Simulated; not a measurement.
# The first electron to leave Hs¹¹⁺

Hs¹¹⁺ stands in [Hg] 5f14 6p3. From which sub-shell is an electron easiest to take? Each removal is a run of its own. The parent's configuration is the lowest that an earlier search found at this level.

Program: a radial shooting solver on a logarithmic mesh, Libxc functionals. Level of theory: scalar-relativistic Kohn-Sham, PBEsol, spin-polarised, spherical densities, finite nucleus; open shells are filled with parallel spins first. These are calculated values, not measurements, unless marked.

3 further runs of the same task are left out: 3 set aside as unsound or not needed.

**1. The atom as given**

```
element            : hassium (Z = 108)
charge             : +11
electrons          : 97
configuration      : [Hg] 5f14 6p3
nuclear rms radius : 5.9666 fm
```

Outer shells as boxes (Hund's rule):

Hs¹¹⁺
```
[Hg] core
5f [↑↓][↑↓][↑↓][↑↓][↑↓][↑↓][↑↓]
6p [↑ ][↑ ][↑ ]
```

In the logs a row gives level, spin channel, occupation and eigenvalue; Etot, Ekin, Encl (electron-nucleus), Eh (Hartree) and Exc are energies, all in hartree; err is the last residual, it the number of iterations.

**2. The parent, Hs¹¹⁺**

From an earlier run at this level the parent has E = -42482.584216 hartree and these outer levels (eV):

| level | occupation | energy (eV) |
| --- | --- | --- |
| 5d up | 5 | -386.58 |
| 5d down | 5 | -385.94 |
| 6s up | 1 | -268.80 |
| 6s down | 1 | -265.90 |
| 5f up | 7 | -209.70 |
| 5f down | 7 | -208.33 |
| 6p up | 3 | -204.80 |
| 6p down | 0 | -201.17 |

**3. Remove 6p: [Hg] 5f14 6p2**

Settings of this run:

```text
Z 108
configuration [Hg] 5f14 6p2
relativity scalar-relativistic
functional pbe_sol,pbe_sol
spin polarised
nucleus finite rms 5.9666 fm
c 137.035999084
```

What it wrote:

```text
1s      1   1.0000       -6404.26405589
2s      1   1.0000       -1286.31456409
2p      1   3.0000        -992.99669682
3s      1   1.0000        -346.19960464
3p      1   3.0000        -267.47686393
3d      1   5.0000        -215.81698192
4s      1   1.0000        -101.68817675
4p      1   3.0000         -76.16457400
4d      1   5.0000         -56.48655650
4f      1   7.0000         -37.64947608
5s      1   1.0000         -30.46757511
5p      1   3.0000         -22.04964919
5d      1   5.0000         -15.00379987
5f      1   7.0000          -8.48134092
6s      1   1.0000         -10.61028754
6p      1   2.0000          -8.20736519
1s      2   1.0000       -6404.25709731
2s      2   1.0000       -1286.31066698
2p      2   3.0000        -992.99130901
3s      2   1.0000        -346.19583215
3p      2   3.0000        -267.47297886
3d      2   5.0000        -215.81319071
4s      2   1.0000        -101.68238810
4p      2   3.0000         -76.15849717
4d      2   5.0000         -56.48012343
4f      2   7.0000         -37.64343842
5s      2   1.0000         -30.45581157
5p      2   3.0000         -22.03825607
5d      2   5.0000         -14.98713797
5f      2   7.0000          -8.44574565
6s      2   1.0000         -10.53384442
6p      2   0.0000          -8.11118449
Etot -42474.72612169968
Ekin 54551.71133767199
Encl -111032.0421772631
Eh 14625.577126772518
Exc -619.9724088811008
err 3.095551008887834e-09
it 15
```

E − E(parent) = 213.83 eV.

**4. Remove 5f: [Hg] 5f13 6p3**

Changes since step 3:

```diff
@@ -1,3 +1,3 @@
 Z 108
-configuration [Hg] 5f14 6p2
+configuration [Hg] 5f13 6p3
 relativity scalar-relativistic
```

What it wrote:

```text
1s      1   1.0000       -6404.47389090
2s      1   1.0000       -1286.55756329
2p      1   3.0000        -993.24003427
3s      1   1.0000        -346.47902916
3p      1   3.0000        -267.75689874
3d      1   5.0000        -216.09612760
4s      1   1.0000        -101.95662651
4p      1   3.0000         -76.42988902
4d      1   5.0000         -56.75191033
4f      1   7.0000         -37.92066199
5s      1   1.0000         -30.72498122
5p      1   3.0000         -22.29444682
5d      1   5.0000         -15.23138365
5f      1   7.0000          -8.67851871
6s      1   1.0000         -10.75272294
6p      1   3.0000          -8.31824078
1s      2   1.0000       -6404.46330508
2s      2   1.0000       -1286.55114592
2p      2   3.0000        -993.23128022
3s      2   1.0000        -346.46429998
3p      2   3.0000        -267.74110130
3d      2   5.0000        -216.08226926
4s      2   1.0000        -101.94168110
4p      2   3.0000         -76.41538597
4d      2   5.0000         -56.73618599
4f      2   7.0000         -37.90257160
5s      2   1.0000         -30.68299464
5p      2   3.0000         -22.24812276
5d      2   5.0000         -15.17556865
5f      2   6.0000          -8.59698972
6s      2   1.0000         -10.61776420
6p      2   0.0000          -8.16184583
Etot -42474.46076750219
Ekin 54552.585765508324
Encl -111010.44217529408
Eh 14602.948744636029
Exc -619.5531023524617
err 3.5037296170912812e-09
it 15
```

E − E(parent) = 221.05 eV.

**5. Remove 6s: [Xe] 4f14 5d10 5f14 6s1 6p3**

Changes since step 4:

```diff
@@ -1,3 +1,3 @@
 Z 108
-configuration [Hg] 5f13 6p3
+configuration [Xe] 4f14 5d10 5f14 6s1 6p3
 relativity scalar-relativistic
```

What it wrote:

```text
1s      1   1.0000       -6404.36881251
2s      1   1.0000       -1286.41090897
2p      1   3.0000        -993.09239797
3s      1   1.0000        -346.29363837
3p      1   3.0000        -267.57073236
3d      1   5.0000        -215.91084398
4s      1   1.0000        -101.78433770
4p      1   3.0000         -76.26093532
4d      1   5.0000         -56.58307028
4f      1   7.0000         -37.74550508
5s      1   1.0000         -30.56483633
5p      1   3.0000         -22.14597443
5d      1   5.0000         -15.10009761
5f      1   7.0000          -8.57636951
6s      1   1.0000         -10.70290152
6p      1   3.0000          -8.28829974
1s      2   1.0000       -6404.35209863
2s      2   1.0000       -1286.40159231
2p      2   3.0000        -993.08116763
3s      2   1.0000        -346.28500014
3p      2   3.0000        -267.56200276
3d      2   5.0000        -215.90224684
4s      2   1.0000        -101.77130229
4p      2   3.0000         -76.24688540
4d      2   5.0000         -56.56804160
4f      2   7.0000         -37.73139208
5s      2   1.0000         -30.53936645
5p      2   3.0000         -22.11950499
5d      2   5.0000         -15.06016680
5f      2   7.0000          -8.49880377
6s      2   0.0000         -10.54681951
6p      2   0.0000          -8.10660578
Etot -42472.43496482027
Ekin 54546.74505694384
Encl -111016.39893670489
Eh 14617.117223354075
Exc -619.8983084132883
err 9.0136504820052e-09
it 14
```

E − E(parent) = 276.18 eV.

**6. Remove 5d: [Xe] 4f14 5d9 5f14 6s2 6p3**

Settings of this run:

```text
Z 108
configuration [Xe] 4f14 5d9 5f14 6s2 6p3
relativity scalar-relativistic
functional pbe_sol,pbe_sol
spin polarised
nucleus finite rms 5.9666 fm
c 137.035999084
```

What it wrote:

```text
1s      1   1.0000       -6404.69772105
2s      1   1.0000       -1286.76937200
2p      1   3.0000        -993.45148398
3s      1   1.0000        -346.61302239
3p      1   3.0000        -267.88800706
3d      1   5.0000        -216.23533708
4s      1   1.0000        -102.08187901
4p      1   3.0000         -76.55364912
4d      1   5.0000         -56.87572260
4f      1   7.0000         -38.03752047
5s      1   1.0000         -30.82276937
5p      1   3.0000         -22.37932528
5d      1   5.0000         -15.30285904
5f      1   7.0000          -8.73011448
6s      1   1.0000         -10.77645813
6p      1   3.0000          -8.33302331
1s      2   1.0000       -6404.68666776
2s      2   1.0000       -1286.75161007
2p      2   3.0000        -993.43218207
3s      2   1.0000        -346.60071088
3p      2   3.0000        -267.87528291
3d      2   5.0000        -216.21958845
4s      2   1.0000        -102.06139976
4p      2   3.0000         -76.53393241
4d      2   5.0000         -56.85382006
4f      2   7.0000         -38.01609938
5s      2   1.0000         -30.76850371
5p      2   3.0000         -22.32190299
5d      2   4.0000         -15.23984321
5f      2   7.0000          -8.64847443
6s      2   1.0000         -10.65193620
6p      2   0.0000          -8.18706107
Etot -42467.894621777865
Ekin 54545.56808125941
Encl -110986.63489378284
Eh 14592.433884991187
Exc -619.2616942456125
err 1.001590850135901e-08
it 14
```

E − E(parent) = 399.72 eV.

**7. What came out**

| case | final configuration | Δ-SCF (eV) | −ε of the level emptied (eV) |
| --- | --- | --- | --- |
| remove 6p | [Hg] 5f14 6p2 | 213.83 | 204.80 |
| remove 5f | [Hg] 5f13 6p3 | 221.05 | 208.33 |
| remove 6s | [Xe] 4f14 5d10 5f14 6s1 6p3 | 276.18 | 265.90 |
| remove 5d | [Xe] 4f14 5d9 5f14 6s2 6p3 | 399.72 | 385.94 |

Removal from 6p costs least (213.83 eV), ahead of 5f (221.05 eV). 6p is also the highest occupied level of the parent. NIST lists 227 eV (theoretical); its ground configuration differs from the one found lowest here for the parent and the ion. Open shells are spherical and high-spin; term and fine-structure splittings are not resolved. Spin-orbit splitting is averaged out at the scalar-relativistic level.

Timing: 5 timed runs behind this took 0.44 to 0.59 s of wall time each (median 0.49 s), on one thread (processor not recorded).
